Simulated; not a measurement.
**Cd3Se: energies, forces and stress near the listed structure**

Aim: see how energy, forces, stress and gap of Cd3Se answer to further strains and shifts. Nothing is relaxed unless a step says so.

Program: an electronic-structure code. Level of theory: DFT PBE, scalar-relativistic, plane waves, PAW. These are calculated values, not measurements.

## (1) The system as given

It takes space group I4/mmm (No. 139, tetragonal). Conventional cell: a = 4.082 Å, b = 4.082 Å, c = 12.174 Å, α = 90.00°, β = 90.00°, γ = 90.00°. Cd (site symmetry -4m2) has 4 Cd at 2.89 Å as nearest neighbours. Cd (site symmetry 4/mmm) has 4 Se at 2.89 Å as nearest neighbours. Se (site symmetry 4/mmm) has 4 Cd at 2.89 Å as nearest neighbours.

Structure file:

```
CELL_PARAMETERS angstrom
-2.04095 2.04095 6.08708
2.04095 -2.04095 6.08708
2.04095 2.04095 -6.08708
ATOMIC_POSITIONS crystal
Cd 0.75000 0.25000 0.50000
Cd 0.25000 0.75000 0.50000
Cd 0.50000 0.50000 0.00000
Se 0.00000 0.00000 0.00000
```

The structure comes from the Materials Project (structure only).

## (2) A change within the space group

Against the listed cell: strain xx, yy, zz, yz, xz, xy = +6.8, +6.8, +0.8, +0.0, +0.0, +0.0 %.

Contents of input.yaml:

```yaml
crystal:
  lattice:
    - [-2.179084699, 2.179084699, 6.1338287744]
    - [2.179084699, -2.179084699, 6.1338287744]
    - [2.179084699, 2.179084699, -6.1338287744]
  atoms:
    - { symbol: Cd, position: [0.75, 0.25, 0.5] }
    - { symbol: Cd, position: [0.25, 0.75, 0.5] }
    - { symbol: Cd, position: [0.5, 0.5, 0.0] }
    - { symbol: Se, position: [0.0, 0.0, 0.0] }
basis:
  ecutwfc: 420
kpoints:
  mp_grid: { grid: [12, 12, 12] }
hamiltonian:
  xc: pbe
scf:
  occupations: { method: gaussian, width: 0.1 }
output:
  forces: true
  stress: true
  eigenvalues: true
  populations: true
  write_density: true
  write_potential: true
  elf: true
  volumetric_format: npy
```

Launch:

```
$ dft run input.yaml --threads 1 --pin off --max-ram 1331MiB --backend cpu --events-out ev --progress --plain --runs-dir out
```

Log:

```text
Warning: RAYON_NUM_THREADS=1 ignored (pool sized by the plan → 1); use --threads N
Engine: dft, aarch64-unknown-linux-gnu
Pseudopotentials: kind: paw
Pseudopotential: Cd, paw, valence charge 20, recommended cutoff 420 eV (normal), Cd.paw
Pseudopotential: Se, paw, valence charge 16, recommended cutoff 420 eV (normal), Se.paw
Functional definition: PBE
  parameter kappa = 0.804
  parameter beta = 0.06672455060314922
  exchange = pbe_x(kappa = kappa, mu = beta*pi^2/3)
  correlation = pbe_c(beta = beta)
Crystal: 4 atoms, lattice volume = 116.504 Å³
Basis set: ecut = 420 eV, 2301 PW (Γ), exchange–correlation on 96×96×96 points (8 copies of the dense FFT grid, shifted against one another)
Bands: 46, of which v1, the nominal top of the filled ones, is band 38 counted from 1 (37 counted from 0)
Symmetry: 16 space group operations
Space group: I4/mmm (ITA 139), of the structure as read, at distance tolerance 4.9e-5 Å
k-points: 163 of 1728
Non-local potential: Cd, projectors of the file, l = 0: 3, l = 1: 2, l = 2: 2, l = 3: 1
Non-local potential: Se, projectors of the file, l = 0: 2, l = 1: 2, l = 2: 3, l = 3: 1
PAW form: soft (Blöchl's): semilocal exchange-correlation on the pseudo side does not see the compensation charge
PAW one-centre angular grid: Cd, 590 points (default); XC on 64 Gauss nodes
PAW one-centre angular grid: Se, 590 points (default); XC on 64 Gauss nodes
Initial density: superposition of atomic densities (neutral atoms: chi_scale 0, normalization atom), corrected by the library's trained network
Initial wavefunctions: pseudopotential atomic-orbital guess
Functional: x = pbe(κ = 0.804, μ = 0.2195149727645171), c = pbe(β = 0.06672455060314922)
SCF iter   1: F=—  HF=-30232.295639 eV  |F-HF|=—  |Δ(HF+E_count)|=         —  Δρ=2.30e-3  dr2=6.06e-3  ethr=1.77e-3  ⟨swp⟩=6.5  Hψ=26912  notcnv=0  defer=49
preconditioner: auto → Kerker (q_TF=auto, 2.541 Å⁻¹)  [metal: Δε(μ)=0.007 eV  Ē_g=11.271 eV  σ=0.100 eV  W_gap=0.04  n_scr=32 (ndim 8)  ℏωp=22.3 eV  f_vac=0.000  D(μ)=1.08/eV (n_scr^D=2)]
SCF iter   2: F=—  HF=-30232.295569 eV  |F-HF|=—  |Δ(HF+E_count)|=   6.92e-5  Δρ=1.38e-3  dr2=2.52e-3  ethr=7.98e-6  ⟨swp⟩=1.9  Hψ=9557  notcnv=0  defer=67
SCF iter   3: F=—  HF=-30232.294989 eV  |F-HF|=—  |Δ(HF+E_count)|=   5.81e-4  Δρ=2.67e-4  dr2=1.39e-4  ethr=3.31e-6  ⟨swp⟩=2.0  Hψ=10511  notcnv=0  defer=67
SCF iter   4: F=—  HF=-30232.294976 eV  |F-HF|=—  |Δ(HF+E_count)|=   1.25e-5  Δρ=1.27e-4  dr2=3.21e-5  ethr=1.82e-7  ⟨swp⟩=2.0  Hψ=10412  notcnv=0  defer=67
SCF iter   5: F=—  HF=-30232.295000 eV  |F-HF|=—  |Δ(HF+E_count)|=   2.36e-5  Δρ=3.84e-5  dr2=1.74e-6  ethr=4.22e-8  ⟨swp⟩=2.0  Hψ=11338  notcnv=0  defer=67
SCF iter   6: F=—  HF=-30232.295000 eV  |F-HF|=—  |Δ(HF+E_count)|=   1.10e-7  Δρ=2.10e-5  dr2=6.85e-7  ethr=2.28e-9  ⟨swp⟩=2.0  Hψ=11343  notcnv=0  defer=67
SCF iter   7: F=—  HF=-30232.295000 eV  |F-HF|=—  |Δ(HF+E_count)|=   1.08e-7  Δρ=1.06e-5  dr2=1.29e-7  ethr=9.01e-10  ⟨swp⟩=2.0  Hψ=11341  notcnv=0  defer=67
SCF iter   8: F=-30232.295000 eV  HF=-30232.295000 eV  |F-HF|=7.03e-9  |Δ(HF+E_count)|=   2.39e-8  Δρ=2.83e-6  dr2=1.25e-8  ethr=1.32e-10  ⟨swp⟩=11.3  Hψ=42524  notcnv=0
SCF 1 converged in 8 iterations: F = -30232.295000 eV  dr2 = 1.25e-8
SCF converged after 8 iterations
Free energy (F): -30232.295000 eV
Harris-Foulkes:  -30232.295000 eV  (|F-HF|=7.03e-9)
Internal energy: -30232.289550 eV  (E = F + TS)
E sigma→0 (E₀):  -30232.292275 eV
Entropy (-TS):   -0.005450 eV (-1.363 meV/atom)
Fermi energy:    8.584973 eV
--- Per-component energies (eV) ---
  E_band       = -1868.499361
  E_kinetic    = 1627.693316
  E_local      = -12846.751444  (includes V_loc(G=0)·N_el)
  E_nonlocal   = -497.087427
  E_hartree    = 6004.377500
  E_xc         = -630.393755
  E_vxc        = -757.436877  (∫ρ·V_xc dr)
  E_paw        = -14161.561691  (= ΣΔE_a)
  E_vpaw       = -1403.673076  (= ΣTr[D̂ρ^β])
  E_aug_tail   = -0.000534  (compensation charges beyond the density's cutoff)
  E_ewald      = -9728.565514
  E_smearing   = -0.005450  (= −TS)
  E_closure    = 0.000000  (closes the sum)
  Σ components = -30232.295000   (vs F -30232.295000, Δ=0.00e0)
--- Forces (eV/Å), atoms counted from 1 ---
  atom   1  Cd     0.00000000    -0.00000000     0.00000000
  atom   2  Cd     0.00000000     0.00000000     0.00000000
  atom   3  Cd    -0.00000000     0.00000000     0.00000000
  atom   4  Se    -0.00000000     0.00000000     0.00000000
  max |Σ_I F_I| component: 1.97e-30 eV/Å
--- Stress (GPa, compression-positive) ---
       -6.249742       0.000000       0.000000
        0.000000      -6.249742       0.000000
        0.000000      -0.000000      -1.088832
  P = ⅓ Tr σ = -4.5294 GPa (-45.294 kbar)
--- Band table (eV; the first three rows and the last of 163) ---
  k-point 0: bands = ["-93.8449", "-93.7254", "-93.7230", "-54.9544", "-54.8841", "-54.8841", "-54.7930", "-54.7930", "-54.7746", "-54.7721", "-54.7721", "-54.7712", "-38.6227", "-38.6225", "-38.5404", "-38.5404", "-38.5136", "-3.6144", "-0.2761", "-0.0695", "0.0445", "0.2656", "0.2656", "0.2767", "0.2798", "0.2830", "0.2830", "0.3254", "0.6460", "0.6460", "0.6648", "0.7889", "1.0866", "3.5608", "5.8712", "7.0195", "7.0195", "7.8577", "10.8627", "11.1886", "11.1886", "11.7516", "13.2661", "15.7159", "15.8829", "15.8829"]
  k-point 1: bands = ["-93.8449", "-93.7253", "-93.7231", "-54.9544", "-54.8841", "-54.8841", "-54.7931", "-54.7915", "-54.7745", "-54.7736", "-54.7719", "-54.7714", "-38.6227", "-38.6225", "-38.5404", "-38.5404", "-38.5136", "-3.5828", "-0.2428", "-0.0367", "0.0759", "0.2423", "0.2787", "0.2792", "0.2802", "0.2829", "0.2916", "0.3261", "0.6100", "0.6435", "0.6558", "0.7673", "1.0287", "3.5948", "5.9757", "6.6151", "6.8957", "8.5728", "10.1221", "10.1896", "11.6832", "13.1117", "13.2957", "14.8023", "15.9819", "16.1975"]
  k-point 2: bands = ["-93.8449", "-93.7251", "-93.7233", "-54.9544", "-54.8841", "-54.8841", "-54.7934", "-54.7874", "-54.7777", "-54.7742", "-54.7717", "-54.7716", "-38.6227", "-38.6224", "-38.5404", "-38.5404", "-38.5136", "-3.5038", "-0.1725", "0.0551", "0.1690", "0.2090", "0.2576", "0.2665", "0.2738", "0.3025", "0.3472", "0.3625", "0.5153", "0.5890", "0.6531", "0.7089", "0.8980", "3.7178", "6.2567", "6.2944", "6.5760", "9.1153", "9.4024", "9.6561", "11.9677", "13.1490", "13.3819", "14.9766", "16.4859", "16.6294"]
  k-point 162: bands = ["-93.8449", "-93.7254", "-93.7230", "-54.9544", "-54.8841", "-54.8841", "-54.7930", "-54.7930", "-54.7746", "-54.7720", "-54.7720", "-54.7712", "-38.6227", "-38.6225", "-38.5404", "-38.5404", "-38.5136", "-3.5913", "-0.2743", "-0.0853", "0.0481", "0.1432", "0.1432", "0.2487", "0.3235", "0.3283", "0.4299", "0.4299", "0.6331", "0.6331", "0.6926", "0.7887", "1.0866", "2.9979", "6.4887", "6.8966", "6.8966", "8.1672", "11.4065", "11.5673", "11.5673", "11.7913", "13.6246", "15.2202", "15.8757", "15.8808"]
--- Löwdin populations: 4 sites ---
  site symbol       q [e]
     0     Cd     19.5898
     1     Cd     19.5898
     2     Cd     19.1722
     3     Se     16.9743
  spilling = 0.008866 (of n_electrons = 76.000000)
```

Wall time 74 s (1 thread of an Arm CPU, shared host); peak memory 0.78 GiB.

By site:

```
atom  Löwdin electrons
 Cd1             19.59
 Cd2             19.59
 Cd3             19.17
 Se4             16.97
```

The Löwdin counts miss 0.67 of the 76 electrons, which the atomic orbitals do not span, so they are no charges.

The maps below are laid out on this run's own conventional cell (a, b, c = 4.358, 4.358, 12.268 Å).

Density in a lattice plane of the grid's cell (edges 4.36 and 12.27 Å, at 0.000 of the third edge), which holds Cd and Se.

Ten even steps from ' ' (0.04 e/Å³) to '@' (45.34 e/Å³):
```
                
                
                
        ..      
      ..++..    
        ..      
                
                
..              
++..          ..
..              
                
                
        ..      
      ..++..    
        ..      
                
                
                
@@..          ..
```
Columns run along the first of these edges and rows up along the second, over one cell in 8 and 20 even steps from the bottom left corner. Atoms in the plane (fractional): Cd at (0.50, 0.75), Cd at (0.50, 0.25), Cd at (0.00, 0.50), Se at (0.00, 0.00).

ELF in the same plane.

Ten even steps from '0' (0.05) to '9' (0.91):
```
88710178
87200027
10011100
00135310
01259521
11135311
00111110
11000001
53100013
95100015
53100013
11000001
00111110
11135311
01259521
00135310
10011100
87200027
88710178
06720276
```
Columns run along the first of these edges and rows up along the second, over one cell in 8 and 20 even steps from the bottom left corner. Atoms in the plane (fractional): Cd at (0.50, 0.75), Cd at (0.50, 0.25), Cd at (0.00, 0.50), Se at (0.00, 0.00).

Both are smooth fields of the valence electrons: close to the nuclei they are not physical.

The highest ELF values outside the cores: 0.83 in the shell around Se, 0.8 Å from Se.

## (3) A change within a subgroup

Against the listed cell: strain xx, yy, zz, yz, xz, xy = -7.1, -1.1, +4.9, +0.0, +0.0, +0.0 %; atoms moved by 0.25 Å root mean square, at most 0.30 Å.

Contents of input.yaml:

```yaml
crystal:
  lattice:
    - [-1.895739194, 2.018502517, 6.3835816668]
    - [1.895739194, -2.018502517, 6.3835816668]
    - [1.895739194, 2.018502517, -6.3835816668]
  atoms:
    - { symbol: Cd, position: [0.7180293113, 0.2304637873, 0.4875655239] }
    - { symbol: Cd, position: [0.2571017366, 0.7695362127, 0.4875655239] }
    - { symbol: Cd, position: [0.4508070259, 0.5, -0.0491929741] }
    - { symbol: Se, position: [0.0740619262, 0.0, 0.0740619262] }
basis:
  ecutwfc: 420
kpoints:
  mp_grid: { grid: [14, 14, 14] }
hamiltonian:
  xc: pbe
scf:
  occupations: { method: gaussian, width: 0.1 }
output:
  forces: true
  stress: true
  eigenvalues: true
  populations: true
```

Launch:

```
$ dft run input.yaml --threads 1 --pin off --max-ram 1331MiB --backend cpu --events-out ev --progress --plain --runs-dir out
```

Log:

```text
Warning: RAYON_NUM_THREADS=1 ignored (pool sized by the plan → 1); use --threads N
basis.fft_grid_basis auto: the FFT boxes are laid along the combinations [[1, 0, 1], [0, 1, 1], [0, 0, 1]] of the cell's own vectors, 4.037, 3.791 and 6.958 Å long. The dense box has 27×27×48 points. Along the cell's own vectors, as sized, it would have 48×48×48, 3.16 times as many. Of the 4 symmetry operations that the crystal satisfies within crystal.symmetry.tolerance (time reversal apart; of a slab, those that keep its plane) the dense box along the cell's own vectors carries 4, and the one as laid loses 3 of those. basis.fft_grid_basis: typed keeps the cell's own vectors: state it where this run's energies or levels are differenced outside the engine with another run's, or held beside a run that keeps those vectors.
[... 9 set-up lines as earlier in the session ...]
Crystal: 4 atoms, lattice volume = 97.708 Å³
Basis set: ecut = 420 eV, 1929 PW (Γ), FFT grids on a1+a3, a2+a3, a3, exchange–correlation on 54×54×96 points (8 copies of the dense FFT grid, shifted against one another)
Bands: 46, of which v1, the nominal top of the filled ones, is band 38 counted from 1 (37 counted from 0)
Symmetry: 4 space group operations
Space group: Imm2 (ITA 44), of the structure as read, at distance tolerance 4.6e-5 Å
k-points: 428 of 2744 (time reversal used)
[... 8 set-up lines as earlier in the session ...]
SCF iter   1: F=—  HF=-30232.138143 eV  |F-HF|=—  |Δ(HF+E_count)|=         —  Δρ=2.05e-3  dr2=8.17e-3  ethr=1.77e-3  ⟨swp⟩=6.6  Hψ=70723  notcnv=0  defer=138
preconditioner: auto → Kerker (q_TF=auto, 2.616 Å⁻¹)  [metal: Δε(μ)=0.019 eV  Ē_g=12.330 eV  σ=0.100 eV  W_gap=0.11  n_scr=32 (ndim 8)  ℏωp=24.3 eV  f_vac=0.009  D(μ)=1.01/eV (n_scr^D=2)]
SCF iter   2: F=—  HF=-30232.138353 eV  |F-HF|=—  |Δ(HF+E_count)|=   2.09e-4  Δρ=1.16e-3  dr2=2.84e-3  ethr=1.08e-5  ⟨swp⟩=2.1  Hψ=30265  notcnv=0  defer=189
SCF iter   3: F=—  HF=-30232.137804 eV  |F-HF|=—  |Δ(HF+E_count)|=   5.49e-4  Δρ=3.62e-4  dr2=2.17e-4  ethr=3.74e-6  ⟨swp⟩=2.5  Hψ=27984  notcnv=0  defer=189
SCF iter   4: F=—  HF=-30232.137761 eV  |F-HF|=—  |Δ(HF+E_count)|=   4.31e-5  Δρ=1.95e-4  dr2=3.89e-5  ethr=2.86e-7  ⟨swp⟩=2.0  Hψ=29704  notcnv=0  defer=189
SCF iter   5: F=—  HF=-30232.137766 eV  |F-HF|=—  |Δ(HF+E_count)|=   5.17e-6  Δρ=5.95e-5  dr2=5.66e-6  ethr=5.12e-8  ⟨swp⟩=2.0  Hψ=29711  notcnv=0  defer=189
SCF iter   6: F=—  HF=-30232.137765 eV  |F-HF|=—  |Δ(HF+E_count)|=   5.40e-7  Δρ=2.93e-5  dr2=9.94e-7  ethr=7.44e-9  ⟨swp⟩=2.0  Hψ=29716  notcnv=0  defer=189
```

Wall time 2.5 min (1 thread of an Arm CPU, shared host).

Time ran out before the run ended; nothing from it is used below.

## (4) Results

```
step                             case  energy (meV/atom)  pressure (GPa)  largest force (eV/Å)  gap on the mesh (eV)
   2  a change within the space group               +0.0            -4.5                  0.00                  0.00
   3       a change within a subgroup            timeout
```

Energies are counted from step 2, with the smearing taken to zero. A gap of 0.00 means none on the mesh at this level.

Spin polarisation is off in the runs that give these values; a magnetic solution could lie lower.
